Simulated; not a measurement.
# CdS: response to strain

Aim: deform CdS (equal xx and yy strain of -1 %) and compute stress, forces and field gradients with LAPW, PAW and all-electron datasets made for the crystal.

Program: an electronic-structure code. Level of theory: DFT PBEsol, scalar-relativistic. These are calculated values, not measurements.

### Step 1. The system as given

It takes space group F-43m (No. 216, cubic). Conventional cell: a = 5.886 Å, b = 5.886 Å, c = 5.886 Å, α = 90.00°, β = 90.00°, γ = 90.00°. Cd (site symmetry -43m) is surrounded by 4 S at 2.55 Å. S (site symmetry -43m) is surrounded by 4 Cd at 2.55 Å.

Coordinates:

```
Cd S
1.0
     0.00000    2.94295    2.94295
     2.94295    0.00000    2.94295
     2.94295    2.94295    0.00000
Cd S
1 1
Cartesian
  0.0000 0.0000 0.0000
  4.4144 4.4144 4.4144
```

Atoms are numbered in the order of the input: Cd1, S2.

### Step 2. After the deformation

Space group F-43m before, I-4m2 after.

### Step 3. LAPW, all electrons

input.yaml

```yaml
crystal:
  lattice:
    - [0.0, 2.9135239302, 2.9429534649]
    - [2.9135239302, 0.0, 2.9429534649]
    - [2.9135239302, 2.9135239302, 0.0]
  atoms:
    - { symbol: Cd, position: [0.0, 0.0, 0.0] }
    - { symbol: S, position: [0.75, 0.75, 0.75] }
kpoints:
  mp_grid: { grid: [7, 7, 7] }
  band_path:
    path:
      - [0.0, 0.0, 0.0]
      - [0.5, 0.0, 0.5]
      - [0.75, 0.25, 0.5]
      - [0.5, 0.5, 0.5]
      - [0.0, 0.0, 0.0]
      - [0.5, 0.5, 0.0]
      - [0.6274875, 0.6274875, 0.254975]
      - [0.3725125, 0.3725125, 0.745025]
      - [0.0, 0.0, 0.0]
    npoints: 5
scf:
  occupations: { method: fermi_dirac, width: 0.02 }
hamiltonian:
  xc: pbesol
  pseudopotentials: { kind: all_electron, lapw: { basis_error: 0.0005 } }
output:
  forces: true
  stress: true
  eigenvalues: true
```

Command:

```
dft run input.yaml --threads 1 --pin off --max-ram 3072MiB --backend cpu --events-out ev --progress --plain --runs-dir out
```

What it wrote, cut to the lines that bear on the results:

```text
LAPW: plane waves up to 8.347 Å⁻¹, error target 5.0e-4 eV per atom; small_component_spin mean_spin; S in spheres of 1.103 Å, 14 of its electrons in bands, Dirac shells []; Cd in spheres of 1.429 Å, 20 of its electrons in bands, Dirac shells []
[...]
Pseudopotentials: kind: all_electron
Pseudopotential: Cd, LAPW, valence charge 20, Koelling and Harmon's equation, gaussian nucleus
Pseudopotential: S, LAPW, valence charge 14, Koelling and Harmon's equation, gaussian nucleus
Functional definition: PBEsol
[...]
Crystal: 2 atoms, lattice volume = 49.963 Å³
Basis set: ecut = 265.4595445841303 eV, 531 PW (Γ), exchange–correlation at level 2
Bands: 21, of which v1, the nominal top of the filled ones, is band 17 counted from 1 (16 counted from 0)
Symmetry: 8 space group operations
Space group: I-4m2 (ITA 119), of the structure as read, at distance tolerance 3.7e-5 Å
k-points: 40 of 343 (time reversal used)
[...]
SCF iter   1: F=—  HF=-163012.359653 eV  |F-HF|=—  |Δ(HF+E_count)|=         —  Δρ=3.59e-2  dr2=1.30e0  ethr=3.82e-3  ⟨swp⟩=2.0  Hψ=5744  notcnv=0
[...]
the basis was enlarged: its passes take 1.4 MiB over the memory plan, 1 of 1 planned eigensolver slots
[...]
SCF iter   7: F=-163011.848258 eV  HF=-163011.848258 eV  |F-HF|=3.67e-9  |Δ(HF+E_count)|=   6.03e-7  Δρ=3.13e-6  dr2=3.83e-9  ethr=8.82e-10  ⟨swp⟩=3.0  Hψ=2462  notcnv=0
[...]
NSCF: frozen V_eff on 41 k-points
SCF converged after 7 iterations
Free energy (F): -163011.848258 eV
[...]
E sigma→0 (E₀):  -163011.848258 eV
Fermi energy:    8.046276 eV
[...]
--- Forces (eV/Å), atoms counted from 1 ---
  atom   1  Cd     0.00000000     0.00000000     0.00000000
  atom   2  S     -0.00000000    -0.00000000     0.00000000
[...]
--- Stress (GPa, compression-positive) ---
       -0.592380       0.000000      -0.000000
        0.000000      -0.592380       0.000000
       -0.000000       0.000000      -0.799647
  P = ⅓ Tr σ = -0.6615 GPa (-6.615 kbar)
--- Band table (eV; the first three rows and the last of 40) ---
  k-point 0: bands = ["-196.5716", "-141.6285", "-141.6267", "-141.6267", "-93.6434", "-54.7470", "-54.7470", "-54.7447", "-4.7961", "-0.1656", "-0.1598", "-0.1598", "0.3140", "0.3187", "7.5178", "7.5490", "7.5490", "8.5276", "13.9599", "13.9629", "13.9629"]
[...]
```

Run time: 19 s. Hardware: 1 thread of Arm Neoverse V1, shared host; peak memory 0.31 GiB.

Result: pressure -0.66 GPa; gap 0.98 eV, direct at Γ.

### Step 4. Frozen-core PAW

input.yaml

```yaml
crystal:
  lattice:
    - [0.0, 2.9135239302, 2.9429534649]
    - [2.9135239302, 0.0, 2.9429534649]
    - [2.9135239302, 2.9135239302, 0.0]
  atoms:
    - { symbol: Cd, position: [0.0, 0.0, 0.0] }
    - { symbol: S, position: [0.75, 0.75, 0.75] }
kpoints:
  mp_grid: { grid: [7, 7, 7] }
scf:
  occupations: { method: fermi_dirac, width: 0.02 }
hamiltonian:
  xc: pbesol
  pseudopotentials: { kind: paw }
output:
  forces: true
  stress: true
  eigenvalues: true
  efg: { contact_densities: true }
  write_density: true
  write_potential: true
  elf: true
  volumetric_format: npy
```

Command:

```
dft run input.yaml --threads 1 --pin off --max-ram 3072MiB --backend cpu --events-out ev --progress --plain --runs-dir out
```

What it wrote:

```text
Cd: output.efg is read without spin–orbit coupling, which moves field gradients at and beside such atoms by some per cent and up to a factor of two; PAW files take it under magnetization.noncollinear and magnetization.spin_orbit
Engine: dft
Pseudopotentials: kind: paw
Pseudopotential: Cd, paw, valence charge 20, recommended cutoff 420 eV (normal)
Pseudopotential: S, paw, valence charge 6, recommended cutoff 420 eV (normal)
[... 1 set-up line as earlier in the session ...]
  exchange = pbesol_x
  correlation = pbesol_c
Crystal: 2 atoms, lattice volume = 49.963 Å³
Basis set: ecut = 420 eV, 949 PW (Γ), exchange–correlation on 60×60×60 points (8 copies of the dense FFT grid, shifted against one another)
Bands: 17, of which v1, the nominal top of the filled ones, is band 13 counted from 1 (12 counted from 0)
[... 2 set-up lines as earlier in the session ...]
k-points: 40 of 343 (time reversal used)
Non-local potential: Cd, projectors of the file, l = 0: 3, l = 1: 2, l = 2: 2, l = 3: 1
Non-local potential: S, projectors of the file, l = 0: 2, l = 1: 2, l = 2: 2
PAW form: soft (Blöchl's): semilocal exchange-correlation on the pseudo side does not see the compensation charge
PAW frozen core: Cd, regenerated for the run's functional, and the local potential with it (the file was generated under x = pbe(κ = 0.804, μ = 0.2195149727645171), c = pbe(β = 0.06672455060314922))
PAW frozen core: S, regenerated for the run's functional, and the local potential with it (the file was generated under x = pbe(κ = 0.804, μ = 0.2195149727645171), c = pbe(β = 0.06672455060314922))
PAW one-centre angular grid: Cd, 590 points (default); XC on 64 Gauss nodes
PAW one-centre angular grid: S, 110 points (default); XC on 64 Gauss nodes
Initial density: superposition of atomic densities (neutral atoms: chi_scale 0, normalization atom), corrected by the library's trained network
Initial wavefunctions: pseudopotential atomic-orbital guess
Functional: x = pbesol(κ = 0.804, μ = 0.12345679012345678), c = pbesol(β = 0.046)
SCF iter   1: F=—  HF=-9070.226369 eV  |F-HF|=—  |Δ(HF+E_count)|=         —  Δρ=5.26e-3  dr2=1.88e-2  ethr=1.77e-3  ⟨swp⟩=5.9  Hψ=3498  notcnv=0
preconditioner: auto → none  [insulator: Δε(μ)=0.909 eV  Ē_g=12.194 eV  σ=0.020 eV  W_gap=1.00  n_scr=14 (ndim 8)  ℏωp=22.3 eV  f_vac=0.131  D(μ)=0.00/eV (n_scr^D=0)  ε∞_Penn≈4.3]
SCF iter   2: F=—  HF=-9070.221005 eV  |F-HF|=—  |Δ(HF+E_count)|=   5.36e-3  Δρ=1.08e-3  dr2=3.44e-4  ethr=7.21e-5  ⟨swp⟩=2.6  Hψ=1524  notcnv=0
SCF iter   3: F=—  HF=-9070.220971 eV  |F-HF|=—  |Δ(HF+E_count)|=   3.42e-5  Δρ=4.95e-4  dr2=6.30e-5  ethr=1.32e-6  ⟨swp⟩=2.0  Hψ=1034  notcnv=0
SCF iter   4: F=—  HF=-9070.220973 eV  |F-HF|=—  |Δ(HF+E_count)|=   1.78e-6  Δρ=2.38e-4  dr2=2.42e-5  ethr=2.42e-7  ⟨swp⟩=2.0  Hψ=1000  notcnv=0
SCF iter   5: F=—  HF=-9070.220968 eV  |F-HF|=—  |Δ(HF+E_count)|=   4.49e-6  Δρ=2.00e-5  dr2=1.53e-7  ethr=9.32e-8  ⟨swp⟩=2.2  Hψ=1045  notcnv=0
SCF iter   6: F=-9070.220968 eV  HF=-9070.220968 eV  |F-HF|=7.71e-9  |Δ(HF+E_count)|=   1.29e-7  Δρ=4.95e-6  dr2=7.34e-9  ethr=3.85e-10  ⟨swp⟩=8.9  Hψ=4371  notcnv=0
SCF 1 converged in 6 iterations: F = -9070.220968 eV  dr2 = 7.34e-9
SCF converged after 6 iterations
Free energy (F): -9070.220968 eV
Harris-Foulkes:  -9070.220968 eV  (|F-HF|=7.71e-9)
Internal energy: -9070.220968 eV  (E = F + TS)
E sigma→0 (E₀):  -9070.220968 eV
Fermi energy:    7.213314 eV
--- Per-component energies (eV) ---
  E_band       = -511.044808
  E_kinetic    = 611.046243
  E_local      = -4023.187011  (includes V_loc(G=0)·N_el)
  E_nonlocal   = 65.428740
  E_hartree    = 1844.160629
  E_xc         = -271.115838
  E_vxc        = -307.796251  (∫ρ·V_xc dr)
  E_paw        = -4598.246626  (= ΣΔE_a)
  E_vpaw       = -544.863005  (= ΣTr[D̂ρ^β])
  E_aug_tail   = 0.000014  (compensation charges beyond the density's cutoff)
  E_ewald      = -2698.711029
  E_core_change = 0.403909  (= ΣΔE_core)
  E_smearing   = -0.000000  (= −TS)
  E_closure    = 0.000000  (closes the sum)
  Σ components = -9070.220968   (vs F -9070.220968, Δ=0.00e0)
--- Forces (eV/Å), atoms counted from 1 ---
  atom   1  Cd    -0.00000000     0.00000000     0.00000000
  atom   2  S      0.00000000    -0.00000000    -0.00000000
  max |Σ_I F_I| component: 4.16e-17 eV/Å
--- Stress (GPa, compression-positive) ---
       -0.617111       0.000000       0.000000
        0.000000      -0.617111       0.000000
        0.000000       0.000000      -0.824944
  P = ⅓ Tr σ = -0.6864 GPa (-6.864 kbar)
--- PAW observables at the nuclei: V_zz in 10²¹ V/m², potentials from the cell's mean, atoms counted from 1 ---
  atom   1  Cd V_zz =    -0.326738   η = 0.0000   by run symmetry: allowed
            electrostatic potential = -7703.848356 V   contact ρ = 1034374.812440 e/Å³
  atom   2  S  V_zz =    +0.197938   η = 0.0000   by run symmetry: allowed
            electrostatic potential = -1633.265058 V   contact ρ = 19699.670740 e/Å³
--- Band table (eV; the first three rows and the last of 40) ---
  k-point 0: bands = ["-94.4758", "-55.5786", "-55.5786", "-55.5761", "-5.6294", "-0.9966", "-0.9907", "-0.9907", "-0.5166", "-0.5120", "6.6852", "6.7164", "6.7164", "7.6943", "13.1264", "13.1293", "13.1293"]
  k-point 1: bands = ["-94.4758", "-55.5787", "-55.5787", "-55.5761", "-5.5483", "-0.9664", "-0.9621", "-0.9231", "-0.5171", "-0.5137", "5.4450", "6.5374", "6.5621", "8.7057", "12.8087", "13.3709", "13.3828"]
  k-point 2: bands = ["-94.4758", "-55.5789", "-55.5787", "-55.5762", "-5.3645", "-0.9114", "-0.9062", "-0.6653", "-0.5058", "-0.5058", "3.7793", "6.2098", "6.2432", "9.4659", "12.9885", "13.6438", "13.6921"]
  k-point 39: bands = ["-94.4757", "-55.5789", "-55.5789", "-55.5766", "-5.0668", "-0.7795", "-0.6641", "-0.6419", "-0.4446", "-0.0192", "2.7078", "4.4965", "4.9708", "10.5038", "11.3995", "15.3428", "16.4571"]
```

It took 5.5 s on 1 thread of Arm Neoverse V1, shared host; peak memory 0.36 GiB.

This run gives: pressure -0.69 GPa; gap on the k mesh 0.98 eV (an odd mesh misses the zone boundary); Vzz Cd1 -0.33 (η = 0.00), S2 0.20 (η = 0.00) (10²¹ V/m²).

The fields are shown in the conventional cell of this run's space group, carried over from its grid by interpolation.

Density in a lattice plane of the grid's cell (edges 4.12 and 5.89 Å, at 0.000 of the third edge), which holds Cd and S.

Values in e/Å³, 12 rows by 8 columns:
```
10.04  3.49  0.42  0.44  0.55  0.44  0.43  3.50
 0.62  0.39  0.46  1.06  1.08  1.06  0.46  0.39
 0.10  0.15  0.48  1.05  0.07  1.05  0.48  0.15
 0.03  0.07  0.30  0.94  1.09  0.93  0.30  0.07
 0.02  0.03  0.12  0.36  0.55  0.36  0.12  0.03
 0.01  0.02  0.04  0.09  0.13  0.09  0.04  0.02
 0.02  0.02  0.02  0.03  0.04  0.03  0.02  0.02
 0.03  0.03  0.02  0.02  0.02  0.02  0.02  0.03
 0.10  0.07  0.04  0.02  0.01  0.02  0.04  0.07
 0.62  0.33  0.09  0.03  0.02  0.03  0.09  0.33
10.04  3.50  0.28  0.06  0.04  0.06  0.28  3.49
26.56  9.17  0.50  0.15  0.13  0.15  0.50  9.17
```
Columns run along the first of these edges and rows up along the second, over one cell in 8 and 12 even steps from the bottom left corner. Atoms in the plane (fractional): Cd at (0.00, 0.00), S at (0.50, 0.75).

ELF in the same plane.

Values, 12 rows by 8 columns:
```
0.60 0.41 0.18 0.72 0.81 0.72 0.18 0.41
0.25 0.16 0.63 0.86 0.61 0.87 0.62 0.17
0.12 0.27 0.81 0.63 0.00 0.63 0.81 0.27
0.04 0.25 0.72 0.79 0.61 0.79 0.72 0.25
0.01 0.10 0.47 0.74 0.81 0.74 0.47 0.10
0.01 0.02 0.11 0.34 0.45 0.34 0.11 0.02
0.01 0.01 0.02 0.05 0.08 0.05 0.02 0.01
0.04 0.03 0.02 0.01 0.02 0.01 0.02 0.03
0.11 0.10 0.06 0.02 0.01 0.02 0.06 0.10
0.25 0.20 0.15 0.05 0.02 0.05 0.15 0.20
0.60 0.44 0.21 0.11 0.08 0.11 0.21 0.44
0.92 0.58 0.21 0.26 0.46 0.26 0.21 0.58
```
Columns run along the first of these edges and rows up along the second, over one cell in 8 and 12 even steps from the bottom left corner. Atoms in the plane (fractional): Cd at (0.00, 0.00), S at (0.50, 0.75).

Both are smooth fields of the valence electrons: close to the nuclei they are not physical.

Outside the cores ELF peaks at 0.89 in the shell around S, 0.8 Å from S.

### Step 5. Datasets made for this crystal

input.yaml: that of step 4 with these lines changed.

```diff
@@ -14,3 +14,3 @@
   xc: pbesol
-  pseudopotentials: { kind: paw }
+  pseudopotentials: { kind: all_electron, datasets: crystal }
 output:
@@ -20,5 +20 @@
   efg: { contact_densities: true }
-  write_density: true
-  write_potential: true
-  elf: true
-  volumetric_format: npy
```

Command:

```
dft run input.yaml --threads 1 --pin off --max-ram 3072MiB --backend cpu --events-out ev --progress --plain --runs-dir out
```

What it wrote, cut to the lines that bear on the results:

```text
[...]
Cd: output.efg is read without spin–orbit coupling, which moves field gradients at and beside such atoms by some per cent and up to a factor of two; PAW files take it under magnetization.noncollinear and magnetization.spin_orbit
[...]
[... 1 set-up line as earlier in the session ...]
Pseudopotential: Cd, paw, valence charge 20, recommended cutoff 260 eV (normal), Koelling and Harmon's equation, gaussian nucleus
Pseudopotential: S, paw, valence charge 6, recommended cutoff 260 eV (normal), Koelling and Harmon's equation, gaussian nucleus
[... 1 set-up line as earlier in the session ...]
[...]
Crystal: 2 atoms, lattice volume = 49.963 Å³
Basis set: ecut = 260 eV, 491 PW (Γ), exchange–correlation on 48×48×48 points (8 copies of the dense FFT grid, shifted against one another)
Bands: 13, of which v1, the nominal top of the filled ones, is band 9 counted from 1 (8 counted from 0)
[... 1 set-up line as earlier in the session ...]
[...]
  atom   1  Cd    -0.00000000     0.00000000    -0.00000000
  atom   2  S      0.00000000    -0.00000000     0.00000000
[...]
--- Stress (GPa, compression-positive) ---
       -0.593948       0.000000       0.000000
        0.000000      -0.593948       0.000000
        0.000000       0.000000      -0.801187
  P = ⅓ Tr σ = -0.6630 GPa (-6.630 kbar)
  It holds what live shells' own plane waves past their cutoff add
--- PAW observables at the nuclei: V_zz in 10²¹ V/m², potentials from the cell's mean, atoms counted from 1 ---
  atom   1  Cd V_zz =    -0.329110   η = 0.0000   by run symmetry: allowed
            electrostatic potential = -7701.850779 V   contact ρ = 1034345.032986 e/Å³
  atom   2  S  V_zz =    +0.197333   η = 0.0000   by run symmetry: allowed
            electrostatic potential = -1631.806523 V   contact ρ = 19717.608864 e/Å³
--- Band table (eV; the first three rows and the last of 40) ---
  k-point 0: bands = ["-4.7961", "-0.1655", "-0.1598", "-0.1598", "0.3141", "0.3188", "7.5179", "7.5491", "7.5491", "8.5277", "13.9599"]
[...]
```

It took 7.9 s on 1 thread of Arm Neoverse V1, shared host; peak memory 0.5 GiB.

Read from it: pressure -0.66 GPa; gap on the k mesh 0.98 eV (an odd mesh misses the zone boundary); Vzz Cd1 -0.33 (η = 0.00), S2 0.20 (η = 0.00) (10²¹ V/m²).

### Step 6. Stress and forces compared

Stress (GPa, compression positive):

| method | xx | yy | zz | yz | xz | xy |
| --- | --- | --- | --- | --- | --- | --- |
| LAPW | -0.59 | -0.59 | -0.80 | 0.00 | 0.00 | 0.00 |
| PAW | -0.62 | -0.62 | -0.82 | 0.00 | 0.00 | 0.00 |
| crystal datasets | -0.59 | -0.59 | -0.80 | 0.00 | 0.00 | 0.00 |

| method | pressure (GPa) | gap on the k mesh (eV) | Vzz Cd1 (10²¹ V/m²) | Vzz S2 (10²¹ V/m²) | SCF cycles, all passes |
| --- | --- | --- | --- | --- | --- |
| LAPW | -0.66 | 0.98 | – | – | 7 |
| PAW | -0.69 | 0.98 | -0.33 | 0.20 | 6 |
| crystal datasets | -0.66 | 0.98 | -0.33 | 0.20 | 8 |

### Step 7. What came out

| quantity | value |
| --- | --- |
| pressure | LAPW -0.66, PAW -0.69, crystal datasets -0.66 GPa |
| largest shear or deviatoric stress (LAPW) | 0.14 GPa |

In words: The largest part of the stress beyond the pressure is 0.14 GPa in size, in the zz component; the atoms are carried along and not relaxed. No run of the undeformed cell stands beside it, so the pressure holds what the given cell had before the change. PAW: stress within 0.03 GPa of LAPW. Crystal datasets: stress within 0.01 GPa of LAPW.
